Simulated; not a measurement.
# C2H8AlClSi: a spread of methods and bases

How do the results and run time of C2H8AlClSi respond when the settings are drawn wide?

Program: an electronic-structure code, Gaussian basis. Level of theory: the settings change from run to run. These are calculated values, not measurements.

### 1 The molecule

An earlier PBE0-D4 in a triple-zeta def2 set relaxation fixed the geometry.

SMILES `C[SiH2][AlH][CH2]Cl`, 13 atoms, charge 0, spin multiplicity 1.

Atoms are counted from 1 here; the program's logs count them from 0.

Bond lengths: C1–Si2 1.885 Å, C1–H6 1.093 Å, C1–H7 1.092 Å, C1–H8 1.092 Å, Si2–Al3 2.448 Å, Si2–H9 1.494 Å, Si2–H10 1.496 Å, Al3–C4 1.970 Å, Al3–H11 1.586 Å, C4–Cl5 1.851 Å, C4–H12 1.087 Å, C4–H13 1.087 Å. Angles: Si2–C1–H6 110.8°, Si2–C1–H7 110.7°, Si2–C1–H8 111.1°, H6–C1–H7 107.9°, H6–C1–H8 108.0°, H7–C1–H8 108.3°, C1–Si2–Al3 111.8°, C1–Si2–H9 109.2°, C1–Si2–H10 108.9°, Al3–Si2–H9 110.8°, Al3–Si2–H10 110.3°, H9–Si2–H10 105.7°, Si2–Al3–C4 116.4°, Si2–Al3–H11 127.7°, C4–Al3–H11 115.9°, Al3–C4–Cl5 80.1°, Al3–C4–H12 121.9°, Al3–C4–H13 122.6° and more.

As a file:

```xyz
13
charge 0, multiplicity 1
C    -1.2645    1.4649    0.5234
Si   -0.2816    0.2010    1.5191
Al    1.0299   -1.2745    0.0720
C     1.2208   -0.7138   -1.8069
Cl   -0.3432   -1.6956   -1.9265
H    -0.5960    2.1072   -0.0548
H    -1.9384    0.9649   -0.1759
H    -1.8626    2.1018    1.1787
H    -1.2197   -0.5886    2.3727
H     0.6161    0.9273    2.4703
H     1.7654   -2.6220    0.4719
H     1.9252   -1.1944   -2.4815
H     0.9690    0.2873   -2.1477
```

### 2 PBE-QIDH/x2c-TZVPPall

Options: charge +1, multiplicity 2, a grid of angular degree 47.

File in.yaml:

```yaml
crystal:
  periodic: [false, false, false]
  atoms:
    - {symbol: C, position_ang: [-1.264535, 1.464924, 0.523409]}
    - {symbol: Si, position_ang: [-0.281575, 0.200991, 1.519080]}
    - {symbol: Al, position_ang: [1.029858, -1.274513, 0.072012]}
    - {symbol: C, position_ang: [1.220849, -0.713840, -1.806873]}
    - {symbol: Cl, position_ang: [-0.343193, -1.695627, -1.926549]}
    - {symbol: H, position_ang: [-0.595977, 2.107168, -0.054780]}
    - {symbol: H, position_ang: [-1.938449, 0.964886, -0.175885]}
    - {symbol: H, position_ang: [-1.862623, 2.101831, 1.178673]}
    - {symbol: H, position_ang: [-1.219720, -0.588636, 2.372749]}
    - {symbol: H, position_ang: [0.616127, 0.927286, 2.470328]}
    - {symbol: H, position_ang: [1.765425, -2.621997, 0.471888]}
    - {symbol: H, position_ang: [1.925200, -1.194440, -2.481499]}
    - {symbol: H, position_ang: [0.969014, 0.287271, -2.147653]}
basis:
  gaussian: {orbitals: x2c-TZVPPall, final_grid: {core_spheres: 20, valence_spheres: 16, degree: 47}}
total_charge: 1
magnetization: {spin_polarized: true, initial_magnetization: 1}
hamiltonian: {xc: {name: PBE-QIDH}}
```

Command:

```bash
dft run in.yaml --threads 4 --pin off --events-out ev --progress --plain --max-ram 10444MiB
```

Standard output:

```text
Functional definition: PBE-QIDH
  name "PBE-QIDH"
  cite "Brémond, Sancho-García, Pérez-Jiménez & Adamo, J. Chem. Phys. 141, 031101 (2014) doi:10.1063/1.4890314"
  cite "Perdew, Burke & Ernzerhof, Phys. Rev. Lett. 77, 3865 (1996) doi:10.1103/PhysRevLett.77.3865"
  parameter a = 3^(-1/3)
  parameter c = 1/3
  exchange = (1 - a)*pbe_x + a*exact_x
  correlation = (1 - c)*pbe_c + c*(mp2_os + mp2_ss)
1719 factors; integrals over basis functions are off by at most 7.6e-4 eV
mean field evaluation 1: about -29226.7620 eV, gradient 3.7e1 eV
mean field evaluation 2: about -29226.7620 eV, gradient 3.7e1 eV
mean field evaluation 4: about -29233.7123 eV, gradient 3.1e0 eV
mean field evaluation 8: about -29233.8089 eV, gradient 2.3e-1 eV
mean field evaluation 16: about -29233.8113 eV, gradient 6.0e-3 eV
mean field evaluation 32: about -29233.7697 eV, gradient 1.9e0 eV
mean field -29233.81129493 eV, -1074.3227496997 hartree, gradient 6.3e-6 eV, S^2 0.761220; 2 other end points of the search recorded, 0 dependent functions left out
17 core orbitals not correlated: weight in the atoms' cores, before any rotation towards them, 1.000 or more for the frozen orbitals, at most 0.000 for the correlated occupied ones
reference -29233.81131069 eV, -1074.3227502788 hartree; 15, 14 occupied and 268, 269 virtual orbitals, 1719 factors
second order -22.38872727 eV of doubles, -0.00000000 eV of singles
Total energy: -29241.27421978 eV, -1074.5970071293 hartree
Relativity: scalar
```

Run time: 23 s. Hardware: 4 threads of Arm Neoverse V2, shared host; peak memory 1.1 GiB.

⟨S²⟩ 0.761.

### 3 revPBE0/cc-pVDZ

Set apart from the defaults: charge -1, multiplicity 2, density fitting with cc-pVTZ-jkfit.

Edit in.yaml of step 2 so:

```diff
@@ -17,5 +17,6 @@
 basis:
-  gaussian: {orbitals: x2c-TZVPPall, final_grid: {core_spheres: 20, valence_spheres: 16, degree: 47}}
-total_charge: 1
+  gaussian: {orbitals: cc-pVDZ, fitting: {mean_field: cc-pVTZ-jkfit}}
+total_charge: -1
 magnetization: {spin_polarized: true, initial_magnetization: 1}
-hamiltonian: {xc: {name: PBE-QIDH}}
+hamiltonian: {xc: {name: revPBE0}}
+output: {forces: true}
```

Same command.

Standard output:

```text
Functional definition: revPBE0
  name "revPBE0"
  cite "Zhang & Yang, Phys. Rev. Lett. 80, 890 (1998) doi:10.1103/PhysRevLett.80.890"
  cite "Adamo & Barone, J. Chem. Phys. 110, 6158 (1999) doi:10.1063/1.478522"
  cite "Perdew, Burke & Ernzerhof, Phys. Rev. Lett. 77, 3865 (1996) doi:10.1103/PhysRevLett.77.3865"
  parameter a = 0.25
  parameter kappa = 1.245
  parameter beta = 0.06672455060314922
  exchange = (1 - a)*pbe_x(kappa = kappa, mu = beta*pi^2/3) + a*exact_x
  correlation = pbe_c(beta = beta)
761 factors; integrals over basis functions are off by at most 5.5e-2 eV
mean field evaluation 1: about -29191.4827 eV, gradient 2.8e1 eV
mean field evaluation 2: about -29190.1236 eV, gradient 3.2e1 eV
mean field evaluation 4: about -29195.5852 eV, gradient 1.5e0 eV
mean field evaluation 8: about -29195.5977 eV, gradient 6.6e-2 eV
mean field evaluation 16: about -29195.5978 eV, gradient 2.6e-4 eV
mean field -29195.59781611 eV, -1072.9184302552 hartree, gradient 8.7e-6 eV, S^2 0.755281; 2 other end points of the search recorded, 0 dependent functions left out
the calculation of the forces begins
reference -29195.59786289 eV, -1072.9184319742 hartree; 33, 32 occupied and 89, 90 virtual orbitals, 761 factors
Total energy: -29195.59786289 eV, -1072.9184319742 hartree
Atom 0 at    -1.264535     1.464924     0.523409 Å, force    -0.269909     0.313881     0.124939 eV/Å
Atom 1 at    -0.281575     0.200991     1.519080 Å, force     0.883765    -1.146326    -0.666806 eV/Å
Atom 2 at     1.029858    -1.274513     0.072012 Å, force     1.488180     1.016100     1.569295 eV/Å
Atom 3 at     1.220849    -0.713840    -1.806873 Å, force     0.340532     0.100650     0.404621 eV/Å
Atom 4 at    -0.343193    -1.695627    -1.926549 Å, force    -1.883192    -0.876718    -1.827365 eV/Å
Atom 5 at    -0.595977     2.107168    -0.054780 Å, force     0.226275     0.166260    -0.168910 eV/Å
Atom 6 at    -1.938449     0.964886    -0.175885 Å, force    -0.164764    -0.182278    -0.193509 eV/Å
Atom 7 at    -1.862623     2.101831     1.178673 Å, force    -0.266648     0.329947     0.161677 eV/Å
Atom 8 at    -1.219720    -0.588636     2.372749 Å, force    -0.468238     0.080335     0.507115 eV/Å
Atom 9 at     0.616127     0.927286     2.470328 Å, force    -0.099905     0.419736     0.451662 eV/Å
Atom 10 at     1.765425    -2.621997     0.471888 Å, force    -0.030519    -0.465368     0.044206 eV/Å
Atom 11 at     1.925200    -1.194440    -2.481499 Å, force     0.321944    -0.169244    -0.278511 eV/Å
Atom 12 at     0.969014     0.287271    -2.147653 Å, force    -0.077519     0.413024    -0.128414 eV/Å
Dipole moment:    -0.665495     0.511933    -0.670803 e Å
```

Run time: 3.7 s. Hardware: 4 threads of Arm Neoverse V2, shared host; peak memory 0.33 GiB.

Largest force 2.767 eV/Å, ⟨S²⟩ 0.755.

### 4 CAM-B3LYP/pcseg-2

Set apart from the defaults: D4 dispersion.

Edit in.yaml of step 3 so:

```diff
@@ -17,6 +17,3 @@
 basis:
-  gaussian: {orbitals: cc-pVDZ, fitting: {mean_field: cc-pVTZ-jkfit}}
-total_charge: -1
-magnetization: {spin_polarized: true, initial_magnetization: 1}
-hamiltonian: {xc: {name: revPBE0}}
-output: {forces: true}
+  gaussian: {orbitals: pcseg-2}
+hamiltonian: {xc: {name: CAM-B3LYP}, dispersion: d4}
```

The command is unchanged.

Standard output:

```text
Functional definition: CAM-B3LYP
  name "CAM-B3LYP"
  cite "Yanai, Tew & Handy, Chem. Phys. Lett. 393, 51 (2004) doi:10.1016/j.cplett.2004.06.011"
  cite "Iikura, Tsuneda, Yanai & Hirao, J. Chem. Phys. 115, 3540 (2001) doi:10.1063/1.1383587"
  cite "Becke, Phys. Rev. A 38, 3098 (1988) doi:10.1103/PhysRevA.38.3098"
  cite "Lee, Yang & Parr, Phys. Rev. B 37, 785 (1988) doi:10.1103/PhysRevB.37.785"
  cite "Vosko, Wilk & Nusair, Can. J. Phys. 58, 1200 (1980) doi:10.1139/p80-159"
  parameter alpha = 0.19
  parameter beta = 0.46
  parameter omega = 0.33/bohr
  parameter ac = 0.81
  # Exact exchange under (alpha + beta erf(omega r))/r, Becke's under what is left of 1/r.
  exchange = (1 - alpha - beta)*b88_x + beta*b88_x_sr(omega) + alpha*exact_x + beta*exact_x_lr(omega)
  correlation = (1 - ac)*vwn5_c + ac*lyp_c
1555 factors; their error is unknown
394 factors; integrals over basis functions are off by at most 1.3e-5 eV
mean field evaluation 1: about -29195.8497 eV, gradient 5.7e1 eV
mean field evaluation 2: about -29195.6362 eV, gradient 5.5e1 eV
mean field evaluation 4: about -29203.2339 eV, gradient 2.0e0 eV
mean field evaluation 8: about -29203.3183 eV, gradient 4.6e-2 eV
mean field -29203.31831121 eV, -1073.2021532170 hartree, gradient 7.1e-5 eV, S^2 0.000000; 0 other end points of the search recorded, 0 dependent functions left out
reference -29203.31848257 eV, -1073.2021595143 hartree; 32, 32 occupied and 242, 242 virtual orbitals, 1555 factors
Total energy: -29203.59536017 eV, -1073.2123345784 hartree
```

It took 3.7 s on 4 threads of Arm Neoverse V2, shared host; peak memory 0.71 GiB.

### 5 BHLYP/6-31++G**

This run has D3(BJ) dispersion, high accuracy.

Edit in.yaml of step 4 so:

```diff
@@ -17,3 +17,4 @@
 basis:
-  gaussian: {orbitals: pcseg-2}
-hamiltonian: {xc: {name: CAM-B3LYP}, dispersion: d4}
+  gaussian: {orbitals: "6-31++G**"}
+hamiltonian: {xc: {name: BHLYP}, dispersion: d3bj}
+accuracy: high
```

The command is unchanged.

Standard output:

```text
Functional definition: BHLYP
  name "BHLYP"
  cite "Becke, J. Chem. Phys. 98, 1372 (1993) doi:10.1063/1.464304"
  cite "Becke, Phys. Rev. A 38, 3098 (1988) doi:10.1103/PhysRevA.38.3098"
  cite "Lee, Yang & Parr, Phys. Rev. B 37, 785 (1988) doi:10.1103/PhysRevB.37.785"
  parameter a = 0.5
  exchange = (1 - a)*b88_x + a*exact_x
  correlation = lyp_c
3340 factors; integrals over basis functions are off by at most 3.9e-9 eV
mean field evaluation 1: about -29191.8808 eV, gradient 5.5e1 eV
mean field evaluation 2: about -29192.5997 eV, gradient 4.9e1 eV
mean field evaluation 4: about -29198.9996 eV, gradient 1.4e0 eV
mean field evaluation 8: about -29199.3047 eV, gradient 1.4e-1 eV
mean field evaluation 16: about -29199.3048 eV, gradient 2.8e-5 eV
mean field -29199.30480318 eV, -1073.0546595172 hartree, gradient 4.9e-8 eV, S^2 0.000000; 0 other end points of the search recorded, 0 dependent functions left out
reference -29199.30484038 eV, -1073.0546608843 hartree; 32, 32 occupied and 123, 123 virtual orbitals, 3340 factors
Total energy: -29199.78458152 eV, -1073.0722910460 hartree
```

It took 8.5 s on 4 threads of Arm Neoverse V2, shared host; peak memory 0.85 GiB.

### 6 r2SCAN50/cc-pVTZ

This run has charge +1, multiplicity 2, finite nuclei, D3(BJ) with three-body dispersion.

Edit in.yaml of step 5 so:

```diff
@@ -17,4 +17,6 @@
 basis:
-  gaussian: {orbitals: "6-31++G**"}
-hamiltonian: {xc: {name: BHLYP}, dispersion: d3bj}
-accuracy: high
+  gaussian: {orbitals: cc-pVTZ, nuclear_model: gaussian}
+total_charge: 1
+magnetization: {spin_polarized: true, initial_magnetization: 1}
+hamiltonian: {xc: {name: r2SCAN50}, dispersion: d3bjatm}
+output: {forces: true}
```

The command is unchanged.

Standard output:

```text
Functional definition: r2SCAN50
  name "r2SCAN50"
  cite "Bursch, Neugebauer, Ehlert & Grimme, J. Chem. Phys. 156, 134105 (2022) doi:10.1063/5.0086040"
  cite "Furness, Kaplan, Ning, Perdew & Sun, J. Phys. Chem. Lett. 11, 8208 (2020) doi:10.1021/acs.jpclett.0c02405"
  cite "Furness, Kaplan, Ning, Perdew & Sun, J. Phys. Chem. Lett. 11, 9248 (2020) doi:10.1021/acs.jpclett.0c03077"
  parent r2scan
  parameter a = 0.5
  parameter k0 = 0.174
  parameter k1 = 0.065
  parameter a1 = 4.9479
  exchange = (1 - a)*r2scan_x(k0 = k0, k1 = k1, a1 = a1) + a*exact_x
  correlation = r2scan_c
1810 factors; their error is unknown
mean field evaluation 1: about -29181.1569 eV, gradient 4.2e1 eV
mean field evaluation 2: about -29180.4721 eV, gradient 4.0e1 eV
mean field evaluation 4: about -29189.7261 eV, gradient 2.4e0 eV
mean field evaluation 8: about -29189.7708 eV, gradient 1.1e-1 eV
mean field evaluation 16: about -29190.0566 eV, gradient 4.5e-3 eV
mean field evaluation 32: about -29190.0058 eV, gradient 2.1e0 eV
mean field -29190.05658329 eV, -1072.7147937048 hartree, gradient 4.4e-5 eV, S^2 0.762586; 2 other end points of the search recorded, 0 dependent functions left out
the calculation of the forces begins
reference -29190.05659371 eV, -1072.7147940877 hartree; 32, 31 occupied and 242, 243 virtual orbitals, 1810 factors
Total energy: -29190.18326422 eV, -1072.7194491434 hartree
Atom 0 at    -1.264535     1.464924     0.523409 Å, force     0.562058    -0.562015    -1.158291 eV/Å
Atom 1 at    -0.281575     0.200991     1.519080 Å, force    -2.376402     2.733566     2.309889 eV/Å
Atom 2 at     1.029858    -1.274513     0.072012 Å, force     1.239007    -1.597279    -2.544946 eV/Å
Atom 3 at     1.220849    -0.713840    -1.806873 Å, force    -0.490462     0.655693     0.044049 eV/Å
Atom 4 at    -0.343193    -1.695627    -1.926549 Å, force     0.279230     0.099077     0.575403 eV/Å
Atom 5 at    -0.595977     2.107168    -0.054780 Å, force    -0.249812    -0.145732     0.192914 eV/Å
Atom 6 at    -1.938449     0.964886    -0.175885 Å, force     0.140387     0.216775     0.222913 eV/Å
Atom 7 at    -1.862623     2.101831     1.178673 Å, force     0.280000    -0.373776     0.267671 eV/Å
Atom 8 at    -1.219720    -0.588636     2.372749 Å, force     0.454558    -0.515039    -0.502162 eV/Å
Atom 9 at     0.616127     0.927286     2.470328 Å, force     0.451339    -0.533466    -0.510966 eV/Å
Atom 10 at     1.765425    -2.621997     0.471888 Å, force    -0.380872     0.261505     0.583718 eV/Å
Atom 11 at     1.925200    -1.194440    -2.481499 Å, force    -0.026671     0.106061     0.451951 eV/Å
Atom 12 at     0.969014     0.287271    -2.147653 Å, force     0.117639    -0.345370     0.067858 eV/Å
Dipole moment:     0.260585     0.385078     0.489642 e Å
```

Wall time 24 s (4 threads of Arm Neoverse V2, shared host); peak memory 1.2 GiB.

Largest force 4.296 eV/Å, ⟨S²⟩ 0.763.

[end of part 1 of 2]
